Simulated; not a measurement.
# GeO₂ (triplet): wB97M-V, B2PLYP, RPA-PBE over vertical spin and charge gaps and displaced geometries, cc-pVDZ

How well do these functionals follow the top wave-function level for GeO₂ (triplet) over vertical spin and charge gaps and displaced geometries?

Method: cc-pVDZ, all electrons in the functionals, frozen cores in the correlation of double hybrids and RPA; program: unnamed code, Gaussian basis.

Plan: wB97M-V, B2PLYP, RPA-PBE, at charge 0, triplet; charge 0, singlet; charge 0, quintet; charge 1, doublet; charge 1, quartet; displaced geometry v1; displaced geometry v2.

37 further runs of the same task are left out: 15 for a known fault of the program, 6 that didn't finish, 16 set aside as unsound or not needed.

## Step 1: The geometry

The geometry is a PBE0/def2-TZVP stationary point (not a proven minimum). No spin-orbit coupling is included. The filled d shell of Ge may be among the frozen orbitals whatever the setting's name suggests; the logs give the count.

3 atoms, charge 0, spin multiplicity 3.

Atoms are counted from 1 here; the program's logs count them from 0.

Bond lengths: Ge1–O2 1.861 Å, O2–O3 1.325 Å. Angles: Ge1–O2–O3 112.0°.

Geometry (Å):

```csv
atom,x (Å),y (Å),z (Å)
Ge1,0.0000,-0.0457,0.6703
O2,0.0000,0.5950,-1.0773
O3,0.0000,-0.3875,-1.9661
```

No dispersion term is added; wB97M-V holds VV10 nonlocal correlation.

The geometry shown and the zero of energy belong to the point charge 0, triplet. The yardstick, UCCSDT(Q), and other wave-function levels (R restricted, U unrestricted, valence and pair active spaces) come from earlier runs.

## Step 2: wB97M-V, charge 0, triplet

File in.yaml:

```yaml
crystal:
  periodic: [false, false, false]
  atoms:
    - {symbol: Ge, position_ang: [0.000000, -0.045686, 0.670336]}
    - {symbol: O, position_ang: [0.000000, 0.594971, -1.077299]}
    - {symbol: O, position_ang: [0.000000, -0.387547, -1.966143]}
basis:
  gaussian: {orbitals: cc-pVDZ}
magnetization: {spin_polarized: true, initial_magnetization: 2}
hamiltonian: {xc: {name: wB97M-V}}
output: {forces: true, orbitals: {seedname: orbitals}}
```

Command:

```sh
> dft run in.yaml --threads 1 --pin off --events-out ev --progress --plain --max-ram 2393MiB
```

Output, cut to the lines that bear on the results:

```text
Functional definition: wB97M-V
  name "wB97M-V"
  cite "Mardirossian & Head-Gordon, J. Chem. Phys. 144, 214110 (2016) doi:10.1063/1.4952647"
  cite "Becke, J. Chem. Phys. 107, 8554 (1997) doi:10.1063/1.475007"
  cite "Vydrov & Van Voorhis, J. Chem. Phys. 133, 244103 (2010) doi:10.1063/1.3521275"
  # Of w^i u^j: cxij and so on, Table III.
[...]
  gx(w, u) = 1 - cx + cx01*u + cx10*w
  gss(w, u) = css00 + css04*u^4 + css10*w + css20*w^2 + css43*w^4*u^3
  gos(w, u) = cos00 + cos10*w + (cos20 + cos21*u)*w^2 + (cos60 + cos61*u)*w^6
[...]
      + integral(e_c_pw_mod_opposite_spin*gos(b97_w_opposite, b97_u_opposite)) + vv10(b, c)
592 factors; integrals over basis functions are off by at most 7.9e-4 eV
132 factors; integrals over basis functions are off by at most 5.1e-6 eV
[...]
mean field -60602.90071307 eV, -2227.1155230840 hartree, gradient 1.9e-6 eV, S^2 2.005434; 2 other end points of the search recorded, 0 dependent functions left out
[...]
reference -60602.90073877 eV, -2227.1155240283 hartree; 25, 23 occupied and 30, 32 virtual orbitals, 592 factors
Total energy: -60602.90073877 eV, -2227.1155240283 hartree
Atom 0 at     0.000000    -0.045686     0.670336 Å, force     0.000000    -0.122035     0.204282 eV/Å
Atom 1 at     0.000000     0.594971    -1.077299 Å, force    -0.000000     0.494090     0.048439 eV/Å
Atom 2 at     0.000000    -0.387547    -1.966143 Å, force     0.000000    -0.372056    -0.252721 eV/Å
Dipole moment:    -0.000000    -0.050549     0.538682 e Å
```

It took 20 s on 1 thread of Arm Neoverse V1, shared host.

From the report: ⟨S²⟩ of the determinant 2.005 (pure triplet: 2.00).

## Step 3: wB97M-V, charge 0, singlet

in.yaml: that of step 2 with these lines changed.

```diff
@@ -8,4 +8,4 @@
   gaussian: {orbitals: cc-pVDZ}
-magnetization: {spin_polarized: true, initial_magnetization: 2}
+magnetization: {spin_polarized: true, initial_magnetization: 0}
 hamiltonian: {xc: {name: wB97M-V}}
-output: {forces: true, orbitals: {seedname: orbitals}}
+output: {orbitals: {seedname: orbitals}}
```

The command is unchanged.

Output, cut to the lines that bear on the results:

```text
Functional definition: wB97M-V
  name "wB97M-V"
  cite "Mardirossian & Head-Gordon, J. Chem. Phys. 144, 214110 (2016) doi:10.1063/1.4952647"
  cite "Becke, J. Chem. Phys. 107, 8554 (1997) doi:10.1063/1.475007"
  cite "Vydrov & Van Voorhis, J. Chem. Phys. 133, 244103 (2010) doi:10.1063/1.3521275"
  # Of w^i u^j: cxij and so on, Table III.
[...]
  gx(w, u) = 1 - cx + cx01*u + cx10*w
  gss(w, u) = css00 + css04*u^4 + css10*w + css20*w^2 + css43*w^4*u^3
  gos(w, u) = cos00 + cos10*w + (cos20 + cos21*u)*w^2 + (cos60 + cos61*u)*w^6
[...]
      + integral(e_c_pw_mod_opposite_spin*gos(b97_w_opposite, b97_u_opposite)) + vv10(b, c)
592 factors; integrals over basis functions are off by at most 7.9e-4 eV
132 factors; integrals over basis functions are off by at most 5.1e-6 eV
[...]
mean field -60602.88202706 eV, -2227.1148363858 hartree, gradient 5.0e-6 eV, S^2 0.883978; 9 other end points of the search recorded, 0 dependent functions left out
reference -60602.88205317 eV, -2227.1148373450 hartree; 24, 24 occupied and 31, 31 virtual orbitals, 592 factors
Total energy: -60602.88205317 eV, -2227.1148373450 hartree
```

It took 64 s on 1 thread of Arm Neoverse V1, shared host.

From the report: ⟨S²⟩ of the determinant 0.884 (pure singlet: 0.00). The determinant is far from a pure spin state, so its energy mixes those of several spin states (harmless only where they are near-degenerate, as at dissociation).

From charge 0, triplet: +1.8 kJ/mol.

## Step 4: wB97M-V, charge 0, quintet

in.yaml: that of step 3 with these lines changed.

```diff
@@ -8,3 +8,3 @@
   gaussian: {orbitals: cc-pVDZ}
-magnetization: {spin_polarized: true, initial_magnetization: 0}
+magnetization: {spin_polarized: true, initial_magnetization: 4}
 hamiltonian: {xc: {name: wB97M-V}}
```

Launched as before.

Output, cut to the lines that bear on the results:

```text
Functional definition: wB97M-V
  name "wB97M-V"
  cite "Mardirossian & Head-Gordon, J. Chem. Phys. 144, 214110 (2016) doi:10.1063/1.4952647"
  cite "Becke, J. Chem. Phys. 107, 8554 (1997) doi:10.1063/1.475007"
  cite "Vydrov & Van Voorhis, J. Chem. Phys. 133, 244103 (2010) doi:10.1063/1.3521275"
  # Of w^i u^j: cxij and so on, Table III.
[...]
  gx(w, u) = 1 - cx + cx01*u + cx10*w
  gss(w, u) = css00 + css04*u^4 + css10*w + css20*w^2 + css43*w^4*u^3
  gos(w, u) = cos00 + cos10*w + (cos20 + cos21*u)*w^2 + (cos60 + cos61*u)*w^6
[...]
      + integral(e_c_pw_mod_opposite_spin*gos(b97_w_opposite, b97_u_opposite)) + vv10(b, c)
593 factors; integrals over basis functions are off by at most 7.8e-4 eV
132 factors; integrals over basis functions are off by at most 5.1e-6 eV
[...]
mean field -60600.29390113 eV, -2227.0197245121 hartree, gradient 6.5e-5 eV, S^2 6.008621; 2 other end points of the search recorded, 0 dependent functions left out
reference -60600.29392585 eV, -2227.0197254203 hartree; 26, 22 occupied and 29, 33 virtual orbitals, 593 factors
Total energy: -60600.29392585 eV, -2227.0197254203 hartree
```

It took 12 s on 1 thread of Arm Neoverse V1, shared host.

From the report: ⟨S²⟩ of the determinant 6.009 (pure quintet: 6.00).

From charge 0, triplet: +251.5 kJ/mol.

## Step 5: wB97M-V, charge 1, doublet

in.yaml: that of step 4 with these lines changed.

```diff
@@ -8,3 +8,4 @@
   gaussian: {orbitals: cc-pVDZ}
-magnetization: {spin_polarized: true, initial_magnetization: 4}
+total_charge: 1
+magnetization: {spin_polarized: true, initial_magnetization: 1}
 hamiltonian: {xc: {name: wB97M-V}}
```

Same command.

Output, cut to the lines that bear on the results:

```text
Functional definition: wB97M-V
  name "wB97M-V"
  cite "Mardirossian & Head-Gordon, J. Chem. Phys. 144, 214110 (2016) doi:10.1063/1.4952647"
  cite "Becke, J. Chem. Phys. 107, 8554 (1997) doi:10.1063/1.475007"
  cite "Vydrov & Van Voorhis, J. Chem. Phys. 133, 244103 (2010) doi:10.1063/1.3521275"
  # Of w^i u^j: cxij and so on, Table III.
[...]
  gx(w, u) = 1 - cx + cx01*u + cx10*w
  gss(w, u) = css00 + css04*u^4 + css10*w + css20*w^2 + css43*w^4*u^3
  gos(w, u) = cos00 + cos10*w + (cos20 + cos21*u)*w^2 + (cos60 + cos61*u)*w^6
[...]
      + integral(e_c_pw_mod_opposite_spin*gos(b97_w_opposite, b97_u_opposite)) + vv10(b, c)
590 factors; integrals over basis functions are off by at most 7.9e-4 eV
132 factors; integrals over basis functions are off by at most 5.1e-6 eV
[...]
mean field -60595.01801568 eV, -2226.8258392978 hartree, gradient 4.6e-6 eV, S^2 0.754926; 2 other end points of the search recorded, 0 dependent functions left out
reference -60595.01804327 eV, -2226.8258403119 hartree; 24, 23 occupied and 31, 32 virtual orbitals, 590 factors
Total energy: -60595.01804327 eV, -2226.8258403119 hartree
```

It took 33 s on 1 thread of Arm Neoverse V1, shared host.

From the report: ⟨S²⟩ of the determinant 0.755 (pure doublet: 0.75).

From charge 0, triplet: +760.6 kJ/mol.

## Step 6: wB97M-V, charge 1, quartet

in.yaml: that of step 5 with these lines changed.

```diff
@@ -9,3 +9,3 @@
 total_charge: 1
-magnetization: {spin_polarized: true, initial_magnetization: 1}
+magnetization: {spin_polarized: true, initial_magnetization: 3}
 hamiltonian: {xc: {name: wB97M-V}}
```

Same command.

Output, cut to the lines that bear on the results:

```text
Functional definition: wB97M-V
  name "wB97M-V"
  cite "Mardirossian & Head-Gordon, J. Chem. Phys. 144, 214110 (2016) doi:10.1063/1.4952647"
  cite "Becke, J. Chem. Phys. 107, 8554 (1997) doi:10.1063/1.475007"
  cite "Vydrov & Van Voorhis, J. Chem. Phys. 133, 244103 (2010) doi:10.1063/1.3521275"
  # Of w^i u^j: cxij and so on, Table III.
[...]
  gx(w, u) = 1 - cx + cx01*u + cx10*w
  gss(w, u) = css00 + css04*u^4 + css10*w + css20*w^2 + css43*w^4*u^3
  gos(w, u) = cos00 + cos10*w + (cos20 + cos21*u)*w^2 + (cos60 + cos61*u)*w^6
[...]
      + integral(e_c_pw_mod_opposite_spin*gos(b97_w_opposite, b97_u_opposite)) + vv10(b, c)
591 factors; integrals over basis functions are off by at most 7.9e-4 eV
132 factors; integrals over basis functions are off by at most 5.1e-6 eV
[...]
mean field -60593.39399513 eV, -2226.7661576436 hartree, gradient 6.2e-6 eV, S^2 3.759767; 1 other end points of the search recorded, 0 dependent functions left out
reference -60593.39402178 eV, -2226.7661586226 hartree; 25, 22 occupied and 30, 33 virtual orbitals, 591 factors
Total energy: -60593.39402178 eV, -2226.7661586226 hartree
```

Run time: 15 s. Hardware: 1 thread of Arm Neoverse V1, shared host.

From the report: ⟨S²⟩ of the determinant 3.760 (pure quartet: 3.75).

From charge 0, triplet: +917.3 kJ/mol.

## Step 7: wB97M-V, displaced geometry v1

File in.yaml:

```yaml
crystal:
  periodic: [false, false, false]
  atoms:
    - {symbol: Ge, position_ang: [-0.007079, -0.049818, 0.680263]}
    - {symbol: O, position_ang: [-0.007912, 0.574696, -1.078525]}
    - {symbol: O, position_ang: [0.040052, -0.348512, -2.009983]}
basis:
  gaussian: {orbitals: cc-pVDZ}
magnetization: {spin_polarized: true, initial_magnetization: 2}
hamiltonian: {xc: {name: wB97M-V}}
output: {orbitals: {seedname: orbitals}}
```

The command is unchanged.

Output, cut to the lines that bear on the results:

```text
Functional definition: wB97M-V
  name "wB97M-V"
  cite "Mardirossian & Head-Gordon, J. Chem. Phys. 144, 214110 (2016) doi:10.1063/1.4952647"
  cite "Becke, J. Chem. Phys. 107, 8554 (1997) doi:10.1063/1.475007"
  cite "Vydrov & Van Voorhis, J. Chem. Phys. 133, 244103 (2010) doi:10.1063/1.3521275"
  # Of w^i u^j: cxij and so on, Table III.
[...]
  gx(w, u) = 1 - cx + cx01*u + cx10*w
  gss(w, u) = css00 + css04*u^4 + css10*w + css20*w^2 + css43*w^4*u^3
  gos(w, u) = cos00 + cos10*w + (cos20 + cos21*u)*w^2 + (cos60 + cos61*u)*w^6
[...]
      + integral(e_c_pw_mod_opposite_spin*gos(b97_w_opposite, b97_u_opposite)) + vv10(b, c)
592 factors; integrals over basis functions are off by at most 7.5e-4 eV
132 factors; integrals over basis functions are off by at most 5.1e-6 eV
[...]
mean field -60602.88338465 eV, -2227.1148862760 hartree, gradient 6.0e-6 eV, S^2 2.005364; 2 other end points of the search recorded, 0 dependent functions left out
reference -60602.88341030 eV, -2227.1148872188 hartree; 25, 23 occupied and 30, 32 virtual orbitals, 592 factors
Total energy: -60602.88341030 eV, -2227.1148872188 hartree
```

Run time: 18 s. Hardware: 1 thread of Arm Neoverse V1, shared host.

From the report: ⟨S²⟩ of the determinant 2.005 (pure triplet: 2.00).

From charge 0, triplet: +1.7 kJ/mol.

## Step 8: wB97M-V, displaced geometry v2

File in.yaml:

```yaml
crystal:
  periodic: [false, false, false]
  atoms:
    - {symbol: Ge, position_ang: [0.038704, -0.043289, 0.668042]}
    - {symbol: O, position_ang: [-0.126171, 0.605741, -1.068000]}
    - {symbol: O, position_ang: [-0.049550, -0.409200, -1.965024]}
basis:
  gaussian: {orbitals: cc-pVDZ}
magnetization: {spin_polarized: true, initial_magnetization: 2}
hamiltonian: {xc: {name: wB97M-V}}
output: {forces: true, orbitals: {seedname: orbitals}}
```

Launched as before.

Output, cut to the lines that bear on the results:

```text
Functional definition: wB97M-V
  name "wB97M-V"
  cite "Mardirossian & Head-Gordon, J. Chem. Phys. 144, 214110 (2016) doi:10.1063/1.4952647"
  cite "Becke, J. Chem. Phys. 107, 8554 (1997) doi:10.1063/1.475007"
  cite "Vydrov & Van Voorhis, J. Chem. Phys. 133, 244103 (2010) doi:10.1063/1.3521275"
  # Of w^i u^j: cxij and so on, Table III.
[...]
  gx(w, u) = 1 - cx + cx01*u + cx10*w
  gss(w, u) = css00 + css04*u^4 + css10*w + css20*w^2 + css43*w^4*u^3
  gos(w, u) = cos00 + cos10*w + (cos20 + cos21*u)*w^2 + (cos60 + cos61*u)*w^6
[...]
      + integral(e_c_pw_mod_opposite_spin*gos(b97_w_opposite, b97_u_opposite)) + vv10(b, c)
591 factors; integrals over basis functions are off by at most 8.6e-4 eV
132 factors; integrals over basis functions are off by at most 5.4e-6 eV
[...]
mean field -60602.89794786 eV, -2227.1154214643 hartree, gradient 7.7e-7 eV, S^2 2.005761; 2 other end points of the search recorded, 0 dependent functions left out
[...]
reference -60602.89797365 eV, -2227.1154224122 hartree; 25, 23 occupied and 30, 32 virtual orbitals, 591 factors
Total energy: -60602.89797365 eV, -2227.1154224122 hartree
Atom 0 at     0.038704    -0.043289     0.668042 Å, force     0.016358    -0.085953     0.120745 eV/Å
Atom 1 at    -0.126171     0.605741    -1.068000 Å, force     0.016721    -0.398614    -0.618820 eV/Å
Atom 2 at    -0.049550    -0.409200    -1.965024 Å, force    -0.033079     0.484566     0.498075 eV/Å
Dipole moment:     0.033581    -0.058067     0.530634 e Å
```

Wall time 26 s (1 thread of Arm Neoverse V1, shared host).

From the report: ⟨S²⟩ of the determinant 2.006 (pure triplet: 2.00).

From charge 0, triplet: +0.3 kJ/mol.

## Step 9: B2PLYP, charge 0, triplet

File in.yaml:

```yaml
crystal:
  periodic: [false, false, false]
  atoms:
    - {symbol: Ge, position_ang: [0.000000, -0.045686, 0.670336]}
    - {symbol: O, position_ang: [0.000000, 0.594971, -1.077299]}
    - {symbol: O, position_ang: [0.000000, -0.387547, -1.966143]}
basis:
  gaussian: {orbitals: cc-pVDZ}
magnetization: {spin_polarized: true, initial_magnetization: 2}
hamiltonian: {xc: {name: B2PLYP}}
correlation: {electrons: outside_noble_gas}
```

Launched as before.

Output, cut to the lines that bear on the results:

```text
Functional definition: B2PLYP
  name "B2PLYP"
  cite "Grimme, J. Chem. Phys. 124, 034108 (2006) doi:10.1063/1.2148954"
  cite "Becke, Phys. Rev. A 38, 3098 (1988) doi:10.1103/PhysRevA.38.3098"
  cite "Lee, Yang & Parr, Phys. Rev. B 37, 785 (1988) doi:10.1103/PhysRevB.37.785"
[...]
592 factors; integrals over basis functions are off by at most 7.9e-4 eV
[...]
mean field -60588.65363221 eV, -2226.5919525193 hartree, gradient 3.1e-6 eV, S^2 2.010809; 4 other end points of the search recorded, 0 dependent functions left out
16 core orbitals not correlated: weight in the atoms' cores, before any rotation towards them, 0.986 or more for the frozen orbitals, at most 0.019 for the correlated occupied ones
reference -60588.65373746 eV, -2226.5919563871 hartree; 9, 7 occupied and 30, 32 virtual orbitals, 592 factors
second order -13.57559293 eV of doubles, -0.00000000 eV of singles
Total energy: -60592.31914755 eV, -2226.7266577234 hartree
```

It took 7.5 s on 1 thread of Arm Neoverse V1, shared host.

From the report: ⟨S²⟩ of the determinant 2.011 (pure triplet: 2.00).

## Step 10: B2PLYP, charge 0, singlet

in.yaml: that of step 9 with these lines changed.

```diff
@@ -8,3 +8,3 @@
   gaussian: {orbitals: cc-pVDZ}
-magnetization: {spin_polarized: true, initial_magnetization: 2}
+magnetization: {spin_polarized: true, initial_magnetization: 0}
 hamiltonian: {xc: {name: B2PLYP}}
```

Same command.

Output, cut to the lines that bear on the results:

```text
Functional definition: B2PLYP
  name "B2PLYP"
  cite "Grimme, J. Chem. Phys. 124, 034108 (2006) doi:10.1063/1.2148954"
  cite "Becke, Phys. Rev. A 38, 3098 (1988) doi:10.1103/PhysRevA.38.3098"
  cite "Lee, Yang & Parr, Phys. Rev. B 37, 785 (1988) doi:10.1103/PhysRevB.37.785"
[...]
592 factors; integrals over basis functions are off by at most 7.9e-4 eV
[...]
mean field -60588.62110640 eV, -2226.5907572178 hartree, gradient 1.3e-8 eV, S^2 1.010520; 8 other end points of the search recorded, 0 dependent functions left out
16 core orbitals not correlated: weight in the atoms' cores, before any rotation towards them, 0.986 or more for the frozen orbitals, at most 0.019 for the correlated occupied ones
reference -60588.62121166 eV, -2226.5907610860 hartree; 8, 8 occupied and 31, 31 virtual orbitals, 592 factors
second order -13.55243293 eV of doubles, -0.00000000 eV of singles
Total energy: -60592.28036855 eV, -2226.7252326215 hartree
```

It took 26 s on 1 thread of Arm Neoverse V1, shared host.

From the report: ⟨S²⟩ of the determinant 1.011 (pure singlet: 0.00). The determinant is far from a pure spin state, so its energy mixes those of several spin states (harmless only where they are near-degenerate, as at dissociation).

From charge 0, triplet: +3.7 kJ/mol.

## Step 11: B2PLYP, charge 0, quintet

in.yaml: that of step 10 with these lines changed.

```diff
@@ -8,3 +8,3 @@
   gaussian: {orbitals: cc-pVDZ}
-magnetization: {spin_polarized: true, initial_magnetization: 0}
+magnetization: {spin_polarized: true, initial_magnetization: 4}
 hamiltonian: {xc: {name: B2PLYP}}
```

Launched as before.

Output, cut to the lines that bear on the results:

```text
Functional definition: B2PLYP
  name "B2PLYP"
  cite "Grimme, J. Chem. Phys. 124, 034108 (2006) doi:10.1063/1.2148954"
  cite "Becke, Phys. Rev. A 38, 3098 (1988) doi:10.1103/PhysRevA.38.3098"
  cite "Lee, Yang & Parr, Phys. Rev. B 37, 785 (1988) doi:10.1103/PhysRevB.37.785"
[...]
593 factors; integrals over basis functions are off by at most 7.8e-4 eV
[...]
mean field -60586.04116749 eV, -2226.4959462117 hartree, gradient 5.1e-6 eV, S^2 6.018512; 4 other end points of the search recorded, 0 dependent functions left out
16 core orbitals not correlated, not the lowest: weight in the atoms' cores, before any rotation towards them, 0.776 or more for the frozen orbitals, at most 0.223 for the correlated occupied ones
reference -60586.04127273 eV, -2226.4959500792 hartree; 10, 6 occupied and 29, 33 virtual orbitals, 593 factors
second order -14.62686413 eV of doubles, -0.00000000 eV of singles
Total energy: -60589.99052605 eV, -2226.6410824616 hartree
```

It took 6.5 s on 1 thread of Arm Neoverse V1, shared host.

From the report: ⟨S²⟩ of the determinant 6.019 (pure quintet: 6.00).

From charge 0, triplet: +224.7 kJ/mol.

## Step 12: B2PLYP, charge 1, doublet

in.yaml: that of step 11 with these lines changed.

```diff
@@ -8,3 +8,4 @@
   gaussian: {orbitals: cc-pVDZ}
-magnetization: {spin_polarized: true, initial_magnetization: 4}
+total_charge: 1
+magnetization: {spin_polarized: true, initial_magnetization: 1}
 hamiltonian: {xc: {name: B2PLYP}}
```

The command is unchanged.

Output, cut to the lines that bear on the results:

```text
Functional definition: B2PLYP
  name "B2PLYP"
  cite "Grimme, J. Chem. Phys. 124, 034108 (2006) doi:10.1063/1.2148954"
  cite "Becke, Phys. Rev. A 38, 3098 (1988) doi:10.1103/PhysRevA.38.3098"
  cite "Lee, Yang & Parr, Phys. Rev. B 37, 785 (1988) doi:10.1103/PhysRevB.37.785"
[...]
590 factors; integrals over basis functions are off by at most 7.9e-4 eV
[...]
mean field -60580.83852244 eV, -2226.3047525325 hartree, gradient 3.1e-6 eV, S^2 0.755519; 3 other end points of the search recorded, 0 dependent functions left out
16 core orbitals not correlated: weight in the atoms' cores, before any rotation towards them, 0.992 or more for the frozen orbitals, at most 0.006 for the correlated occupied ones
reference -60580.83862556 eV, -2226.3047563222 hartree; 8, 7 occupied and 31, 32 virtual orbitals, 590 factors
second order -13.64955168 eV of doubles, -0.00000000 eV of singles
Total energy: -60584.52400452 eV, -2226.4401915007 hartree
```

Run time: 9.5 s. Hardware: 1 thread of Arm Neoverse V1, shared host.

From the report: ⟨S²⟩ of the determinant 0.756 (pure doublet: 0.75).

From charge 0, triplet: +752.1 kJ/mol.

## Step 13: B2PLYP, charge 1, quartet

in.yaml: that of step 12 with these lines changed.

```diff
@@ -9,3 +9,3 @@
 total_charge: 1
-magnetization: {spin_polarized: true, initial_magnetization: 1}
+magnetization: {spin_polarized: true, initial_magnetization: 3}
 hamiltonian: {xc: {name: B2PLYP}}
```

Same command.

Output, cut to the lines that bear on the results:

```text
Functional definition: B2PLYP
  name "B2PLYP"
  cite "Grimme, J. Chem. Phys. 124, 034108 (2006) doi:10.1063/1.2148954"
  cite "Becke, Phys. Rev. A 38, 3098 (1988) doi:10.1103/PhysRevA.38.3098"
  cite "Lee, Yang & Parr, Phys. Rev. B 37, 785 (1988) doi:10.1103/PhysRevB.37.785"
[...]
591 factors; integrals over basis functions are off by at most 7.9e-4 eV
[...]
mean field -60579.25395950 eV, -2226.2465209187 hartree, gradient 5.7e-6 eV, S^2 3.772470; 6 other end points of the search recorded, 0 dependent functions left out
16 core orbitals not correlated, not the lowest: weight in the atoms' cores, before any rotation towards them, 0.854 or more for the frozen orbitals, at most 0.255 for the correlated occupied ones
reference -60579.25406698 eV, -2226.2465248682 hartree; 9, 6 occupied and 30, 33 virtual orbitals, 591 factors
second order -14.20837872 eV of doubles, -0.00000000 eV of singles
Total energy: -60583.09032923 eV, -2226.3875049057 hartree
```

It took 8.5 s on 1 thread of Arm Neoverse V1, shared host.

From the report: ⟨S²⟩ of the determinant 3.772 (pure quartet: 3.75).

From charge 0, triplet: +890.4 kJ/mol.

(Continued in part 2 of 2.)
